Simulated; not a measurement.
# LaIrGe3 (LaGe3Ir-type): from the first guess to the electronic structure, part 3 of 3

Task: find the zero-pressure cell of LaIrGe3 (LaGe3Ir-type) and describe its electrons.

DFT r²SCAN, scalar-relativistic, plane waves, PAW (the target; the first runs use scalar-relativistic PBE).

## (7) Bands and density of states at the final cell

input.yaml

```yaml
crystal:
  lattice:
    - [-2.226126166, 2.226126166, 5.0412757667]
    - [2.226126166, -2.226126166, 5.0412757667]
    - [2.226126166, 2.226126166, -5.0412757667]
  atoms:
    - { symbol: Ge, position: [0.3423847317, 0.8423847317, 0.5] }
    - { symbol: Ge, position: [0.8423847317, 0.3423847317, 0.5] }
    - { symbol: Ge, position: [0.0001756349, 0.0001756349, 0.0] }
    - { symbol: Ir, position: [0.2389689404, 0.2389689404, 0.0] }
    - { symbol: La, position: [0.5791234512, 0.5791234512, 0.0] }
basis:
  ecutwfc: 500
  ecutrho_ratio: 4
kpoints:
  mp_grid: { grid: [10, 10, 10] }
  band_path:
    path:
      - [[0.0, 0.0, 0.0], [0.0, 0.0, 0.5], [0.25, 0.25, 0.25], [0.0, 0.5, 0.0], [0.0, 0.0, 0.0], [0.5, 0.5, -0.5], [0.29874821, 0.70125179, -0.29874821]]
      - [[-0.29874821, 0.29874821, 0.29874821], [0.0, 0.0, 0.0]]
      - [[0.0, 0.0, 0.5], [-0.09749641, 0.09749641, 0.5]]
      - [[0.5, 0.5, -0.09749641], [0.5, 0.5, -0.5]]
    npoints: 14
hamiltonian:
  xc: r2scan
scf:
  occupations: { method: gaussian, width: 0.05 }
  n_extra_bands: 20
output:
  forces: true
  stress: true
  eigenvalues: true
  populations: true
  hubbard: { sites: [{ species: La, l: f }] }
  dos: { projected: true, de: 0.02, nscf_kmesh: { grid: [15, 15, 15] } }
  bader: true
  write_density: true
  write_potential: true
  elf: true
  volumetric_format: npy
```

On the command line:

```
$ dft run input.yaml --threads 4 --pin off --max-ram 7168MiB --backend cpu --events-out ev --progress --plain --runs-dir out
```

What it wrote:

```text
Warning: RAYON_NUM_THREADS=4 ignored (pool sized by the plan → 4); use --threads N
La: projections on atomic orbitals take those of the free atom [Kr 4d10] 4f0 5s2 5p6 5d1 6s2, of charge +0.00 (hamiltonian.pseudopotentials.projection_atoms); the dataset's partial waves leave at most 1.9e-5 of an orbital's norm unspanned inside its sphere
scf.n_extra_bands = 20 over 35 filled bands (N_el = 70.0): the run solves 55 bands
Engine: dft, aarch64-unknown-linux-gnu
Pseudopotentials: kind: paw
Pseudopotential: Ge, paw, valence charge 14, recommended cutoff 500 eV (meta_gga), Ge.paw
Pseudopotential: Ir, paw, valence charge 17, recommended cutoff 500 eV (meta_gga), Ir.paw
Pseudopotential: La, paw, valence charge 11, recommended cutoff 500 eV (meta_gga), La.paw
Functional definition: r2SCAN
  parameter k0 = 0.174
  parameter k1 = 0.065
  parameter a1 = 4.9479
  exchange = r2scan_x(k0 = k0, k1 = k1, a1 = a1)
  correlation = r2scan_c
Crystal: 5 atoms, lattice volume = 99.931 Å³
Basis set: ecut = 500 eV, 2551 PW (Γ), exchange–correlation on 180×180×180 points (64 copies of the dense FFT grid, shifted against one another)
Bands: 55, of which v1, the nominal top of the filled ones, is band 35 counted from 1 (34 counted from 0)
Symmetry: 8 space group operations
Space group: I4mm (ITA 107), of the structure as read, at distance tolerance 4.6e-5 Å
k-points: 102 of 1000 (time reversal used)
Non-local potential: Ge, projectors of the file, l = 0: 2, l = 1: 2, l = 2: 3, l = 3: 1
Non-local potential: Ir, projectors of the file, l = 0: 3, l = 1: 2, l = 2: 2, l = 3: 1
Non-local potential: La, projectors of the file, l = 0: 3, l = 1: 2, l = 2: 2, l = 3: 3
PAW form: soft (Blöchl's): semilocal exchange-correlation on the pseudo side does not see the compensation charge
PAW frozen core: Ge, regenerated for the run's functional (the file was generated under x = pbe(κ = 0.804, μ = 0.2195149727645171), c = pbe(β = 0.06672455060314922))
PAW frozen core: Ir, regenerated for the run's functional (the file was generated under x = pbe(κ = 0.804, μ = 0.2195149727645171), c = pbe(β = 0.06672455060314922))
PAW frozen core: La, regenerated for the run's functional (the file was generated under x = pbe(κ = 0.804, μ = 0.2195149727645171), c = pbe(β = 0.06672455060314922))
PAW one-centre angular grid: Ge, 590 points (default); XC on 160 Gauss nodes
PAW one-centre angular grid: Ir, 590 points (default); XC on 160 Gauss nodes
PAW one-centre angular grid: La, 974 points (default); XC on 160 Gauss nodes
Initial density: superposition of atomic densities (neutral atoms: chi_scale 0, normalization atom), corrected by the library's trained network
Initial wavefunctions: pseudopotential atomic-orbital guess
Functional: x = r2scan, c = r2scan; τ floored in thin density (d = 2e-4 eV/Å³)
SCF iter   1: F=—  HF=-31125.957107 eV  |F-HF|=—  |Δ(HF+E_count)|=         —  Δρ=1.30e-2  dr2=3.49e-1  dr2_τ=8.65e-2  ethr=1.77e-3  ⟨swp⟩=5.1  Hψ=19393  notcnv=0  defer=467
preconditioner: auto → Kerker (q_TF=auto, 2.571 Å⁻¹)  [metal: Δε(μ)=0.045 eV  Ē_g=20.676 eV  σ=0.050 eV  W_gap=0.48  n_scr=32 (ndim 8)  ℏωp=28.8 eV  f_vac=0.000  D(μ)=1.32/eV (n_scr^D=10)]
SCF iter   2: F=—  HF=-31125.994119 eV  |F-HF|=—  |Δ(HF+E_count)|=   3.70e-2  Δρ=4.92e-3  dr2=4.76e-2  dr2_τ=1.17e-2  ethr=4.99e-4  ⟨swp⟩=2.9  Hψ=10190  notcnv=0  defer=1245
SCF iter   3: F=—  HF=-31125.992091 eV  |F-HF|=—  |Δ(HF+E_count)|=   2.03e-3  Δρ=2.62e-3  dr2=1.52e-2  dr2_τ=3.82e-4  ethr=6.80e-5  ⟨swp⟩=2.6  Hψ=5645  notcnv=0  defer=1245
SCF iter   4: F=—  HF=-31125.990703 eV  |F-HF|=—  |Δ(HF+E_count)|=   1.39e-3  Δρ=6.77e-4  dr2=6.23e-4  dr2_τ=1.74e-5  ethr=2.17e-5  ⟨swp⟩=2.8  Hψ=7343  notcnv=0  defer=1245
SCF iter   5: F=—  HF=-31125.990673 eV  |F-HF|=—  |Δ(HF+E_count)|=   2.97e-5  Δρ=2.17e-4  dr2=7.74e-5  dr2_τ=4.57e-6  ethr=8.89e-7  ⟨swp⟩=2.0  Hψ=8348  notcnv=0  defer=1241
SCF iter   6: F=—  HF=-31125.990601 eV  |F-HF|=—  |Δ(HF+E_count)|=   7.29e-5  Δρ=1.20e-4  dr2=1.96e-5  dr2_τ=1.90e-6  ethr=1.11e-7  ⟨swp⟩=2.3  Hψ=8688  notcnv=0  defer=1241
SCF iter   7: F=—  HF=-31125.990603 eV  |F-HF|=—  |Δ(HF+E_count)|=   1.96e-6  Δρ=3.70e-5  dr2=3.16e-6  dr2_τ=1.14e-7  ethr=2.80e-8  ⟨swp⟩=2.0  Hψ=7244  notcnv=0  defer=1241
SCF iter   8: F=—  HF=-31125.990603 eV  |F-HF|=—  |Δ(HF+E_count)|=   2.23e-7  Δρ=1.29e-5  dr2=3.71e-7  dr2_τ=1.42e-8  ethr=4.52e-9  ⟨swp⟩=2.0  Hψ=6191  notcnv=0  defer=1241
SCF iter   9: F=-31125.990603 eV  HF=-31125.990603 eV  |F-HF|=6.43e-8  |Δ(HF+E_count)|=   1.50e-9  Δρ=5.49e-6  dr2=5.34e-8  dr2_τ=1.11e-9  ethr=1.43e-10  ⟨swp⟩=13.0  Hψ=40221  notcnv=0
SCF 1 converged in 9 iterations: F = -31125.990603 eV  dr2 = 5.34e-8
NSCF: frozen V_eff on 130 k-points
NSCF: frozen V_eff on 288 k-points
SCF converged after 9 iterations
Free energy (F): -31125.990603 eV
Harris-Foulkes:  -31125.990603 eV  (|F-HF|=6.43e-8)
Internal energy: -31125.988834 eV  (E = F + TS)
E sigma→0 (E₀):  -31125.989718 eV
Entropy (-TS):   -0.001769 eV (-0.354 meV/atom)
Fermi energy:    14.127547 eV
--- Per-component energies (eV) ---
  E_band       = -547.518593
  E_kinetic    = 1150.933055
  E_local      = -9003.866620  (includes V_loc(G=0)·N_el)
  E_nonlocal   = 1427.165311
  E_hartree    = 3908.055010
  E_xc         = -597.460893
  E_vxc        = -701.829835  (∫ρ·V_xc dr)
  E_paw        = -20788.787401  (= ΣΔE_a)
  E_vpaw       = -1276.916279  (= ΣTr[D̂ρ^β])
  E_aug_tail   = 0.000041  (compensation charges beyond the density's cutoff)
  E_vtau       = 40.892650  (kinetic-family band-sum trace: ∫τ·v_τ [+ j·A + Jᵃ·Aᵃ] dr)
  E_ewald      = -7218.521659
  E_core_change = -3.505678  (= ΣΔE_core)
  E_smearing   = -0.001769  (= −TS)
  E_closure    = -0.000000  (closes the sum)
  Σ components = -31125.990603   (vs F -31125.990603, Δ=0.00e0)
--- Forces (eV/Å), atoms counted from 1 ---
  atom   1  Ge     0.00000000     0.00000000     0.00020309
  atom   2  Ge    -0.00000000     0.00000000     0.00020309
  atom   3  Ge    -0.00000000     0.00000000     0.00081877
  atom   4  Ir    -0.00000000     0.00000000     0.00010363
  atom   5  La     0.00000000    -0.00000000    -0.00144699
  max |Σ_I F_I| component: 1.18e-4 eV/Å
--- Stress (GPa, compression-positive) ---
        0.028789       0.000000      -0.000000
        0.000000       0.028789      -0.000000
       -0.000000       0.000000       0.017383
  P = ⅓ Tr σ = 0.0250 GPa (0.250 kbar)
--- Band table (eV; the first three rows and the last of 102) ---
  k-point 0: bands = ["-80.0315", "-36.3594", "-36.3594", "-36.3262", "-19.9479", "-11.2982", "-11.2819", "-11.2564", "-11.2557", "-11.2557", "-11.1720", "-11.1646", "-11.1455", "-11.1455", "-11.1389", "-11.0528", "-11.0352", "-11.0015", "-10.9909", "-10.9909", "-3.3694", "-3.2053", "-3.2053", "1.3744", "6.2927", "6.3125", "8.9172", "8.9172", "9.8230", "10.7623", "11.1272", "11.3319", "12.5440", "12.5440", "13.9730", "13.9730", "15.5156", "15.5991", "16.2431", "16.2729", "16.2729", "16.4082", "16.4504", "16.8102", "16.8102", "17.0577", "18.3735", "18.3735", "18.7254", "19.8638", "19.8638", "19.8836", "20.5750", "22.4932", "23.4178"]
  k-point 1: bands = ["-80.0315", "-36.3596", "-36.3596", "-36.3261", "-19.9459", "-11.2966", "-11.2768", "-11.2591", "-11.2550", "-11.2547", "-11.1773", "-11.1626", "-11.1488", "-11.1457", "-11.1387", "-11.0526", "-11.0347", "-11.0028", "-10.9909", "-10.9909", "-3.3644", "-3.2374", "-3.2237", "1.5616", "6.0434", "6.2916", "8.6324", "9.0361", "10.1037", "10.9969", "11.1195", "11.2607", "12.6220", "12.7525", "13.0575", "13.7229", "15.7243", "15.8458", "16.2475", "16.2494", "16.2761", "16.4218", "16.4687", "16.5937", "16.9573", "17.6434", "18.0535", "18.2968", "18.5402", "19.7958", "19.9976", "20.4100", "20.6909", "22.5620", "23.2504"]
  k-point 2: bands = ["-80.0315", "-36.3600", "-36.3600", "-36.3259", "-19.9407", "-11.2927", "-11.2649", "-11.2631", "-11.2536", "-11.2534", "-11.1917", "-11.1572", "-11.1565", "-11.1459", "-11.1379", "-11.0520", "-11.0328", "-11.0052", "-10.9919", "-10.9914", "-3.3596", "-3.2991", "-3.2716", "2.0735", "5.5094", "6.2028", "8.3576", "9.3134", "10.1362", "10.6188", "11.1688", "11.7245", "12.1237", "12.5386", "13.0287", "13.8891", "15.8352", "16.1247", "16.1858", "16.2669", "16.2719", "16.4342", "16.5235", "16.5538", "17.1312", "17.4346", "17.9516", "18.1608", "18.8097", "19.8800", "20.1755", "20.6295", "21.4952", "22.5485", "22.8956"]
  k-point 101: bands = ["-80.0315", "-36.3594", "-36.3594", "-36.3263", "-19.9462", "-11.2994", "-11.2816", "-11.2562", "-11.2557", "-11.2557", "-11.1720", "-11.1616", "-11.1454", "-11.1454", "-11.1404", "-11.0531", "-11.0344", "-11.0025", "-10.9906", "-10.9906", "-3.5140", "-3.2134", "-3.2134", "2.2435", "4.8593", "6.1121", "9.3923", "9.3923", "9.4142", "11.1738", "11.4487", "11.4487", "11.7833", "13.8910", "15.0296", "15.0296", "15.3746", "15.6834", "16.1771", "16.2021", "16.3369", "16.3369", "16.4957", "16.5322", "16.5322", "16.8779", "17.1053", "17.5100", "17.5100", "18.5157", "19.2146", "19.7637", "19.7637", "22.2423", "23.4338"]
--- Löwdin populations: 5 sites ---
  site symbol       q [e]
     0     Ge     14.1144
     1     Ge     14.1144
     2     Ge     14.1921
     3     Ir     16.6707
     4     La     10.6756
  spilling = 0.003324 (of n_electrons = 70.000000)
--- Bader charges: 5 sites ---
  site symbol  charge [e]  shift [e]
     0     Ge      0.0098     0.0007
     1     Ge      0.0098     0.0007
     2     Ge     -0.3654     0.0000
     3     Ir     -1.2555     0.0014
     4     La      1.6013     0.0000
  estimated error of the sums over rays = 1.1e-3 e
--- Occupation matrices: 1 shell (Löwdin-built; ε = 2.00e-2, provisional) ---
  La4 f_4F: site group C4v (4mm)
  La4 f_4F -      Tr n = 0.1179  λ = 0.008 0.008 0.019 0.019 0.019 0.020 0.024  [7× z3 0.14 E(0.57)]
  Tr n, λ and their labels are of the run-group-symmetrised matrices; stabiliser: 16 of 16 elements of G0×{1,Θ} (closed), max defect 6.6e-17 at τ = 4.2e-3
```

Wall time 2.1 min (4 threads of Arm Neoverse V2, shared host); peak memory 1.7 GiB.

This gives: volume 19.986 Å³/atom, pressure 0.02 GPa, metallic.

From the band file, the three levels under and over the Fermi level at the path's corners (eV, zero at the Fermi level):

| point | filled | empty |
| --- | --- | --- |
| Γ | -1.58 -0.15 -0.15 | 1.39 1.47 2.12 |
| X | -2.95 -1.97 -1.81 | 1.86 1.88 2.08 |
| P | -2.40 -2.40 -1.85 | 1.44 1.97 1.97 |
| N | -2.20 -1.34 -0.62 | 0.19 1.46 2.00 |
| M | -2.68 -2.34 -0.24 | 0.90 0.90 1.25 |
| S | -2.34 -1.53 -0.28 | 0.77 1.65 1.98 |
| S0 | -2.34 -1.53 -0.28 | 0.77 1.65 1.98 |
| R | -2.45 -2.01 -1.45 | 1.68 1.90 2.03 |
| G | -2.45 -2.01 -1.45 | 1.68 1.90 2.03 |

Bands that cross the Fermi level on the path (counted from 0), with the number of crossings: 33: 4, 34: 3, 35: 4.

The density of states, summed over windows 1 eV wide (Fermi level at zero):

| from | to | total | La 4f | Ge 4p | Ir 5d | La 5d |
| --- | --- | --- | --- | --- | --- | --- |
| -7 | -6 | 0.15 | 0.00 | 0.10 | 0.01 | 0.01 |
| -6 | -5 | 1.26 | 0.01 | 0.68 | 0.34 | 0.06 |
| -5 | -4 | 4.55 | 0.02 | 1.90 | 2.03 | 0.24 |
| -4 | -3 | 3.01 | 0.01 | 0.88 | 1.77 | 0.16 |
| -3 | -2 | 4.42 | 0.04 | 1.39 | 2.17 | 0.47 |
| -2 | -1 | 2.94 | 0.06 | 1.16 | 0.89 | 0.54 |
| -1 | 0 | 1.62 | 0.08 | 0.66 | 0.41 | 0.26 |
| 0 | 1 | 1.48 | 0.16 | 0.59 | 0.27 | 0.25 |
| 1 | 2 | 3.54 | 1.29 | 0.64 | 0.29 | 0.93 |
| 2 | 3 | 14.39 | 11.24 | 0.81 | 0.43 | 1.29 |
| 3 | 4 | 5.02 | 0.77 | 1.31 | 0.27 | 1.88 |
| 4 | 5 | 3.19 | 0.14 | 1.05 | 0.15 | 1.26 |
| 5 | 6 | 2.93 | 0.08 | 1.31 | 0.13 | 0.81 |

Below -7 eV the file holds 3.9 more states, down to its end at -10 eV.

The projection uses the shells of the potentials' files: it has no valence p orbitals on Ir, La, so such weight is missing from the shares.

The maps below are laid out on this run's own conventional cell (a, b, c = 4.452, 4.452, 10.083 Å).

Density in a lattice plane of the grid's cell (edges 4.45 and 10.08 Å, at 0.000 of the third edge), which holds Ge and Ir and La.

Values in e/Å³, 12 rows by 6 columns:
```
 0.67  0.35  0.40  1.09  0.40  0.35
 0.10  0.13  1.04 47.85  1.04  0.13
 0.06  0.08  0.23  0.50  0.24  0.08
 1.14  0.45  0.09  0.08  0.09  0.45
 1.35  1.43  0.12  0.05  0.12  1.43
 1.38  0.58  0.13  0.14  0.12  0.58
 0.17  0.15  0.35  1.09  0.35  0.15
 1.12  0.50  1.15 47.85  1.15  0.50
 8.91  2.66  0.41  0.50  0.41  2.67
 3.10  0.73  0.15  0.08  0.14  0.73
 0.82  0.36  0.10  0.05  0.10  0.36
56.69  1.15  0.19  0.14  0.18  1.15
```
Columns run along the first of these edges and rows up along the second, over one cell in 6 and 12 even steps from the bottom left corner. Atoms in the plane (fractional): Ge at (0.50, 0.34), Ge at (0.50, 0.84), Ge at (0.00, 0.00), Ir at (0.00, 0.24), La at (0.00, 0.58).

ELF in the same plane.

Values, 12 rows by 6 columns:
```
0.39 0.50 0.49 0.36 0.49 0.50
0.24 0.26 0.28 0.06 0.28 0.26
0.04 0.10 0.43 0.42 0.43 0.10
0.84 0.57 0.08 0.22 0.08 0.57
0.00 0.81 0.09 0.05 0.09 0.81
0.84 0.65 0.15 0.52 0.15 0.65
0.23 0.23 0.47 0.36 0.46 0.23
0.38 0.36 0.36 0.06 0.36 0.36
0.37 0.50 0.52 0.42 0.51 0.50
0.54 0.31 0.33 0.22 0.33 0.31
0.43 0.51 0.31 0.05 0.31 0.51
0.25 0.32 0.53 0.52 0.53 0.32
```
Columns run along the first of these edges and rows up along the second, over one cell in 6 and 12 even steps from the bottom left corner. Atoms in the plane (fractional): Ge at (0.50, 0.34), Ge at (0.50, 0.84), Ge at (0.00, 0.00), Ir at (0.00, 0.24), La at (0.00, 0.58).

Both are smooth fields of the valence electrons: close to the nuclei they are not physical.

The highest ELF values outside the cores: 0.64 beside Ge, off the lines to its neighbours, 1.4 Å from Ge.

## (8) Results

The summary covers parts 1 to 3.

```
                     quantity                                                                       value
                  space group                                                              I4mm (No. 107)
            conventional cell  a = 4.452 Å, b = 4.452 Å, c = 10.083 Å, α = 90.00°, β = 90.00°, γ = 90.00°
                       volume                                                              19.986 Å³/atom
                     pressure                                                                    0.02 GPa
                          gap                                                                none (metal)
    states at the Fermi level                                                         1.4 per eV per cell
                Bader charges                                       Ge +0.01, -0.37; Ir -1.26; La +1.60 e
highest ELF outside the cores                                                   0.64, about 1.4 Å from Ge
```

It comes out metallic; the largest share of the states at the Fermi level is Ge 4p (44 % of the projected weight, then Ir 5d with 22 %). La gives up the most charge, +1.60 e by Bader's partition. Spin–orbit coupling is left out, though the cell holds Ir; in elements this heavy it can shift levels and gaps by tenths of an eV.
